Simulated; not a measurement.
# Nb2CN (R-3m): convergence with wavefunction cutoff

Aim: find how far wavefunction cutoff must go before the results for Nb2CN settle, at r2SCAN. This setting moves, with any that are tied to it; all else stays.

Program: an electronic-structure code. These are calculated values, not measurements. Logs are shortened: lines on timing, memory, paths and dates and some standing lists are left out, and cuts for length are marked.

## (1) The crystal as given

The structure is trigonal, space group R-3m (No. 166). Conventional cell: a = 3.177 Å, b = 3.177 Å, c = 15.570 Å, α = 90.00°, β = 90.00°, γ = 120.00°. Nb (site symmetry 3m) has 3 C at 2.19 Å and 3 N at 2.31 Å as nearest neighbours. N (site symmetry -3m) is surrounded by 6 Nb at 2.31 Å. Around C (site symmetry -3m) lie 6 Nb at 2.19 Å.

The cell comes from a database or a generator and needn't be the stable form of this composition.

## (2) With wavefunction cutoff 200 eV

File input.yaml:

```yaml
crystal:
  lattice:
    - [1.5884150164, 0.9170718373, 5.1899650996]
    - [-1.5884150164, 0.9170718373, 5.1899650996]
    - [0.0, -1.8341436746, 5.1899650996]
  atoms:
    - { symbol: Nb, position: [0.256596, 0.256596, 0.256596] }
    - { symbol: Nb, position: [0.743404, 0.743404, 0.743404] }
    - { symbol: "N", position: [0.5, 0.5, 0.5] }
    - { symbol: C, position: [0.0, 0.0, 0.0] }
hamiltonian:
  xc: r2scan
  pseudopotentials: { kind: paw_fr }
magnetization:
  noncollinear: true
  spin_orbit: true
kpoints:
  mp_grid: { grid: [8, 8, 8] }
scf:
  occupations: { method: fermi_dirac, width: 0.1 }
output:
  forces: true
  stress: true
  eigenvalues: true
basis:
  ecutwfc: "200 eV"
```

Potentials or basis: built-in PAW.

On the command line:

```sh
dft run input.yaml --threads 2 --pin off --max-ram 5632MiB --backend cpu --events-out ev --progress --plain --runs-dir out
```

Run time: 10 s. Hardware: 2 threads of Arm Neoverse V2, shared host; peak memory 0.45 GiB.

Results:

| Item | Value |
| --- | --- |
| Free energy | -9747.9969 eV |
| Pressure | -16.7 GPa |
| Largest force | 0.798 eV/Å |
| Band gap on the k mesh | none (metal or under the smearing width) |

## (3) With wavefunction cutoff 250 eV

Changes to input.yaml since step 2:

```diff
@@ -25,2 +25,2 @@
 basis:
-  ecutwfc: "200 eV"
+  ecutwfc: "250 eV"
```

Potentials or basis: built-in PAW.

On the command line:

```sh
dft run input.yaml --threads 2 --pin off --max-ram 5632MiB --backend cpu --events-out ev --progress --plain --runs-dir out
```

Wall time 15 s (2 threads of Arm Neoverse V2, shared host); peak memory 0.48 GiB.

What came out:

| Property | Result |
| --- | --- |
| Free energy | -9754.3965 eV |
| Pressure | -8.2 GPa |
| Largest force | 0.521 eV/Å |
| Band gap on the k mesh | none (metal or under the smearing width) |

## (4) With wavefunction cutoff 300 eV

Changes to input.yaml since step 3:

```diff
@@ -25,2 +25,2 @@
 basis:
-  ecutwfc: "250 eV"
+  ecutwfc: "300 eV"
```

On the command line:

```sh
dft run input.yaml --threads 2 --pin off --max-ram 5632MiB --backend cpu --events-out ev --progress --plain --runs-dir out
```

It took 17 s on 2 threads of Arm Neoverse V2, shared host; peak memory 0.51 GiB.

What came out:

```yaml
Free_energy: -9756.2046 eV
Pressure: -5.5 GPa
Largest_force: 0.184 eV/Å
Band_gap_on_the_k_mesh: none (metal or under the smearing width)
```

## (5) With wavefunction cutoff 350 eV

Changes to input.yaml since step 4:

```diff
@@ -25,2 +25,2 @@
 basis:
-  ecutwfc: "300 eV"
+  ecutwfc: "350 eV"
```

On the command line:

```sh
dft run input.yaml --threads 2 --pin off --max-ram 5632MiB --backend cpu --events-out ev --progress --plain --runs-dir out
```

Run time: 19 s. Hardware: 2 threads of Arm Neoverse V2, shared host; peak memory 0.56 GiB.

Results:

| Item | Value |
| --- | --- |
| Free energy | -9756.5878 eV |
| Pressure | -6.8 GPa |
| Largest force | 0.141 eV/Å |
| Band gap on the k mesh | none (metal or under the smearing width) |

## (6) With wavefunction cutoff 400 eV

Changes to input.yaml since step 5:

```diff
@@ -25,2 +25,2 @@
 basis:
-  ecutwfc: "350 eV"
+  ecutwfc: "400 eV"
```

Potentials or basis: built-in PAW.

On the command line:

```sh
dft run input.yaml --threads 2 --pin off --max-ram 5632MiB --backend cpu --events-out ev --progress --plain --runs-dir out
```

Wall time 23 s (2 threads of Arm Neoverse V2, shared host); peak memory 0.61 GiB.

The run converged. Its results:

```yaml
Free_energy: -9756.6590 eV
Pressure: -6.9 GPa
Largest_force: 0.146 eV/Å
Band_gap_on_the_k_mesh: none (metal or under the smearing width)
```

## (7) With wavefunction cutoff 450 eV

Changes to input.yaml since step 6:

```diff
@@ -25,2 +25,2 @@
 basis:
-  ecutwfc: "400 eV"
+  ecutwfc: "450 eV"
```

On the command line:

```sh
dft run input.yaml --threads 2 --pin off --max-ram 5632MiB --backend cpu --events-out ev --progress --plain --runs-dir out
```

Run time: 25 s. Hardware: 2 threads of Arm Neoverse V2, shared host; peak memory 0.65 GiB.

It converged, with:

```
Free energy            : -9756.6737 eV
Pressure               : -6.9 GPa
Largest force          : 0.147 eV/Å
Band gap on the k mesh : none (metal or under the smearing width)
```

## (8) With wavefunction cutoff 500 eV

Changes to input.yaml since step 7:

```diff
@@ -25,2 +25,2 @@
 basis:
-  ecutwfc: "450 eV"
+  ecutwfc: "500 eV"
```

On the command line:

```sh
dft run input.yaml --threads 2 --pin off --max-ram 5632MiB --backend cpu --events-out ev --progress --plain --runs-dir out
```

It took 29 s on 2 threads of Arm Neoverse V2, shared host; peak memory 0.69 GiB.

Results (log left out):

```yaml
Free_energy: -9756.6783 eV
Pressure: -6.9 GPa
Largest_force: 0.147 eV/Å
Band_gap_on_the_k_mesh: none (metal or under the smearing width)
```

## (9) With wavefunction cutoff 600 eV

Changes to input.yaml since step 8:

```diff
@@ -25,2 +25,2 @@
 basis:
-  ecutwfc: "500 eV"
+  ecutwfc: "600 eV"
```

Potentials or basis: built-in PAW.

On the command line:

```sh
dft run input.yaml --threads 2 --pin off --max-ram 5632MiB --backend cpu --events-out ev --progress --plain --runs-dir out
```

It took 43 s on 2 threads of Arm Neoverse V2, shared host; peak memory 0.79 GiB.

It converged, with:

```yaml
Free_energy: -9756.6849 eV
Pressure: -6.9 GPa
Largest_force: 0.146 eV/Å
Band_gap_on_the_k_mesh: none (metal or under the smearing width)
```

## (10) With wavefunction cutoff 800 eV

Changes to input.yaml since step 9:

```diff
@@ -25,2 +25,2 @@
 basis:
-  ecutwfc: "600 eV"
+  ecutwfc: "800 eV"
```

Potentials or basis: built-in PAW.

On the command line:

```sh
dft run input.yaml --threads 2 --pin off --max-ram 5632MiB --backend cpu --events-out ev --progress --plain --runs-dir out
```

Standard output:

```text
Warning: RAYON_NUM_THREADS=2 ignored (pool sized by the plan → 2); use --threads N
basis.fft_grid_basis auto: the FFT boxes are laid along the combinations [[1, 0, -1], [0, 1, -1], [0, 0, 1]] of the cell's own vectors, 3.177, 3.177 and 5.505 Å long. The dense box has 30×30×54 points. Along the cell's own vectors, as sized, it would have 54×54×54, 3.24 times as many. Of the 12 symmetry operations that the crystal satisfies within crystal.symmetry.tolerance (time reversal apart; of a slab, those that keep its plane) the dense box along the cell's own vectors carries 12, and the one as laid loses 8 of those. basis.fft_grid_basis: typed keeps the cell's own vectors: state it where this run's energies or levels are differenced outside the engine with another run's, or held beside a run that keeps those vectors.
Engine: dft, aarch64-unknown-linux-gnu
Pseudopotentials: kind: paw_fr
Pseudopotential: Nb, paw_fr, valence charge 13, recommended cutoff 500 eV (meta_gga), Nb.paw#standard-fr
Pseudopotential: N, paw_fr, valence charge 5, recommended cutoff 500 eV (meta_gga), N.paw#standard-fr
Pseudopotential: C, paw_fr, valence charge 4, recommended cutoff 500 eV (meta_gga), C.paw#standard-fr
Functional definition: r2SCAN
  parameter k0 = 0.174
  parameter k1 = 0.065
  parameter a1 = 4.9479
  exchange = r2scan_x(k0 = k0, k1 = k1, a1 = a1)
  correlation = r2scan_c
non-collinear run that drives no moment, with spin-orbit: no starting moment large enough to seed its density (crystal.atoms[].spin), no starting occupations that ask for one, no magnetisation constraint and no magnetic field, so the semilocal B_xc is pinned to zero
Crystal: 4 atoms, lattice volume = 45.361 Å³
[... 58 lines left out ...]
  E_core_change = -0.439598  (= ΣΔE_core)
  E_smearing   = -0.038879  (= −TS)
  E_closure    = 0.000000  (closes the sum)
  Σ components = -9756.689998   (vs F -9756.689998, Δ=0.00e0)
--- Forces (eV/Å), atoms counted from 1 ---
  atom   1  Nb     0.00000000    -0.00000000     0.14688098
  atom   2  Nb     0.00000000     0.00000000    -0.14688098
  atom   3  N     -0.00000000     0.00000000     0.00000000
  atom   4  C      0.00000000     0.00000000     0.00000000
  max |Σ_I F_I| component: 2.78e-17 eV/Å
--- Stress (GPa, compression-positive) ---
       -7.005873       0.000000       0.000000
        0.000000      -7.005873       0.000000
       -0.000000       0.000000      -6.683774
  P = ⅓ Tr σ = -6.8985 GPa (-68.985 kbar)
--- Band table (eV; the first three rows and the last of 65) ---
  k-point 0: bands = ["-39.1721", "-39.1721", "-39.0425", "-39.0425", "-15.9975", "-15.9975", "-15.6029", "-15.6029", "-14.0824", "-14.0824", "-13.5751", "-13.5751", "-13.4744", "-13.4744", "-13.4725", "-13.4725", "1.8656", "1.8656", "6.4404", "6.4404", "10.5132", "10.5132", "12.7266", "12.7266", "12.7526", "12.7526", "16.6490", "16.6490", "16.7789", "16.7789", "16.8109", "16.8109", "17.1508", "17.1508", "17.1996", "17.1996", "17.4572", "17.4572", "19.0551", "19.0551", "19.0624", "19.0624", "20.7908", "20.7908"]
  k-point 1: bands = ["-39.1570", "-39.1570", "-39.0368", "-39.0368", "-15.9968", "-15.9968", "-15.6464", "-15.6464", "-14.0849", "-14.0849", "-13.6370", "-13.6370", "-13.5517", "-13.5517", "-13.4902", "-13.4902", "2.0468", "2.0468", "6.3115", "6.3115", "10.9119", "10.9119", "12.9230", "12.9230", "13.0179", "13.0179", "14.9451", "14.9451", "15.7342", "15.7342", "15.8452", "15.8452", "17.1637", "17.1637", "18.1326", "18.1326", "18.3106", "18.3106", "19.5435", "19.5435", "20.2295", "20.2295", "20.5712", "20.5712"]
  k-point 2: bands = ["-39.1185", "-39.1185", "-39.0250", "-39.0250", "-16.0013", "-16.0013", "-15.7594", "-15.7594", "-14.0870", "-14.0870", "-13.7778", "-13.7778", "-13.7137", "-13.7137", "-13.5418", "-13.5418", "2.4019", "2.4019", "6.2321", "6.2321", "11.7025", "11.7025", "13.0059", "13.0059", "13.3470", "13.3470", "13.5013", "13.5013", "14.6256", "14.6256", "14.9567", "14.9567", "16.9013", "16.9013", "19.2928", "19.2928", "19.4353", "19.4353", "19.9132", "19.9132", "20.1461", "20.1461", "21.1695", "21.1695"]
  k-point 64: bands = ["-39.1452", "-39.1452", "-39.0699", "-39.0699", "-15.8734", "-15.8734", "-15.7028", "-15.7028", "-13.9256", "-13.9256", "-13.6838", "-13.6838", "-13.5566", "-13.5566", "-13.4916", "-13.4916", "2.2285", "2.2285", "5.6640", "5.6640", "12.6237", "12.6237", "13.5631", "13.5631", "13.8878", "13.8878", "13.9138", "13.9138", "14.1260", "14.1260", "14.1368", "14.1368", "18.0773", "18.0773", "18.0867", "18.0867", "18.6958", "18.6958", "19.4599", "19.4599", "19.4767", "19.4767", "19.7380", "19.7380"]
```

It took 54 s on 2 threads of Arm Neoverse V2, shared host; peak memory 1 GiB.

What came out:

```yaml
Free_energy: -9756.6900 eV
Pressure: -6.9 GPa
Largest_force: 0.147 eV/Å
Band_gap_on_the_k_mesh: none (metal or under the smearing width)
```

## (11) Result

```tsv
wavefunction cutoff	energy less the tightest run, at zero smearing (meV/atom)	pressure (GPa)	largest force (eV/Å)	SCF cycles	CPU time (s)	peak memory (GiB)
200 eV	2173.12	-16.73	0.798	10	20	0.45
250 eV	573.45	-8.17	0.521	9	29	0.48
300 eV	121.36	-5.51	0.184	9	34	0.51
350 eV	25.55	-6.79	0.141	9	38	0.56
400 eV	7.74	-6.86	0.146	9	45	0.61
450 eV	4.08	-6.87	0.147	9	49	0.65
500 eV	2.93	-6.87	0.147	9	57	0.69
600 eV	1.28	-6.89	0.146	9	85	0.79
800 eV	0.00	-6.90	0.147	9	110	1
```

Against the tightest run, the pressure stays within 0.1 GPa from 400 eV on; the largest force stays within 0.005 eV/Å from 400 eV on. Not settled before the last step: the energy (to 1 meV/atom). The tightest run that finished is the yardstick and may itself not be fully converged.

Caveats: the PAW data sets come from PBE, with cores solved anew for the run's functional, which leaves a small shift of forces and pressure.
